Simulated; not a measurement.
**GaW2F: what a guessed cell relaxes into**

The task: take a trial cell of GaW2F to zero force and stress.

Computed with an electronic-structure code (DFT PBE, scalar-relativistic, plane waves, PAW, unless a step's input says otherwise).

1 further run of the same task is left out (set aside as unsound or not needed).

### 1 The system as given

The structure is trigonal, space group P-3m1 (No. 164). Conventional cell: a = 3.403 Å, b = 3.403 Å, c = 5.816 Å, α = 90.00°, β = 90.00°, γ = 120.00°. Around Ga (site symmetry -3m) lie 6 W at 2.54 Å and 2 F at 2.91 Å. W (site symmetry 3m) has 3 F at 2.36 Å and 3 Ga at 2.54 Å in its first shell of neighbours. Around F (site symmetry -3m) lie 6 W at 2.36 Å and 2 Ga at 2.91 Å.

Structure file:

```cif
data_structure
_symmetry_space_group_name_H-M 'P-3m1'
_symmetry_Int_Tables_number 164
_cell_length_a 3.4032
_cell_length_b 3.4032
_cell_length_c 5.8156
_cell_angle_alpha 90.000
_cell_angle_beta 90.000
_cell_angle_gamma 120.000
_cell_volume 58.33
loop_
_atom_site_label
_atom_site_type_symbol
_atom_site_symmetry_multiplicity
_atom_site_Wyckoff_symbol
_atom_site_fract_x
_atom_site_fract_y
_atom_site_fract_z
_atom_site_occupancy
Ga1 Ga 1 b 0.00000 0.00000 0.50000 1
W1 W 2 d 0.66667 0.33333 0.77636 1
F1 F 1 a 0.00000 0.00000 0.00000 1
```

The cell is invented: species swapped into a database cell of LiCrS2 (P-3m1, No. 164), with Ga on the Li sites, F on the Cr sites and W on the S sites. Lengths come from tabulated atomic sizes and are only a guess.

### 2 A first look at the guess

input.yaml reads:

```yaml
crystal:
  lattice:
    - [3.40317237, 0.0, 0.0]
    - [-1.70158618, 2.94723372, 0.0]
    - [0.0, 0.0, 5.81564614]
  atoms:
    - { symbol: Ga, position: [0.0, 0.0, 0.5] }
    - { symbol: W, position: [0.66666667, 0.33333333, 0.77636456] }
    - { symbol: W, position: [0.33333333, 0.66666667, 0.22363544] }
    - { symbol: F, position: [0.0, 0.0, 0.0] }
basis:
  ecutwfc: 420
kpoints:
  mp_grid: { grid: [6, 6, 4] }
hamiltonian:
  xc: pbe
scf:
  occupations: { method: gaussian, width: 0.1 }
  lower_state_search: "off"
output:
  forces: true
  stress: true
  eigenvalues: true
```

Launch:

```sh
dft run input.yaml --threads 1 --pin off --max-ram 2560MiB --backend cpu --events-out ev --progress --plain --runs-dir out
```

What it wrote (excerpt; [...] marks lines left out):

```text
Warning: RAYON_NUM_THREADS=1 ignored (pool sized by the plan → 1); use --threads N
[...]
Pseudopotentials: kind: paw
Pseudopotential: Ga, paw, valence charge 13, recommended cutoff 420 eV (normal), Ga.paw
Pseudopotential: W, paw, valence charge 14, recommended cutoff 420 eV (normal), W.paw
Pseudopotential: F, paw, valence charge 7, recommended cutoff 420 eV (normal), F.paw
Functional definition: PBE
[...]
Crystal: 4 atoms, lattice volume = 58.331 Å³
Basis set: ecut = 420 eV, 1135 PW (Γ), exchange–correlation on 48×48×80 points (8 copies of the dense FFT grid, shifted against one another)
Bands: 29, of which v1, the nominal top of the filled ones, is band 24 counted from 1 (23 counted from 0)
Symmetry: 12 space group operations
[...]
SCF converged after 7 iterations
Free energy (F): -25354.366233 eV
[...]
E sigma→0 (E₀):  -25354.353560 eV
Entropy (-TS):   -0.025346 eV (-6.337 meV/atom)
Fermi energy:    16.786214 eV
[...]
--- Forces (eV/Å), atoms counted from 1 ---
  atom   1  Ga     0.00000000     0.00000000     0.00000000
  atom   2  W     -0.00000000     0.00000000     0.61015757
  atom   3  W      0.00000000     0.00000000    -0.61015757
  atom   4  F      0.00000000    -0.00000000     0.00000000
[...]
--- Stress (GPa, compression-positive) ---
        0.502542       0.000000      -0.000000
        0.000000       0.502542       0.000000
       -0.000000       0.000000      15.061014
  P = ⅓ Tr σ = 5.3554 GPa (53.554 kbar)
--- Band table (eV; the first three rows and the last of 24) ---
[...]
```

Wall time 4.7 s (1 thread of AMD EPYC, shared host); peak memory 0.4 GiB.

From the probe: pressure 5.4 GPa, largest force 0.61 eV/Å, gap on this mesh none (metal). A cheap, loose relaxation comes first.

(Part 1 of 3 ends here.)
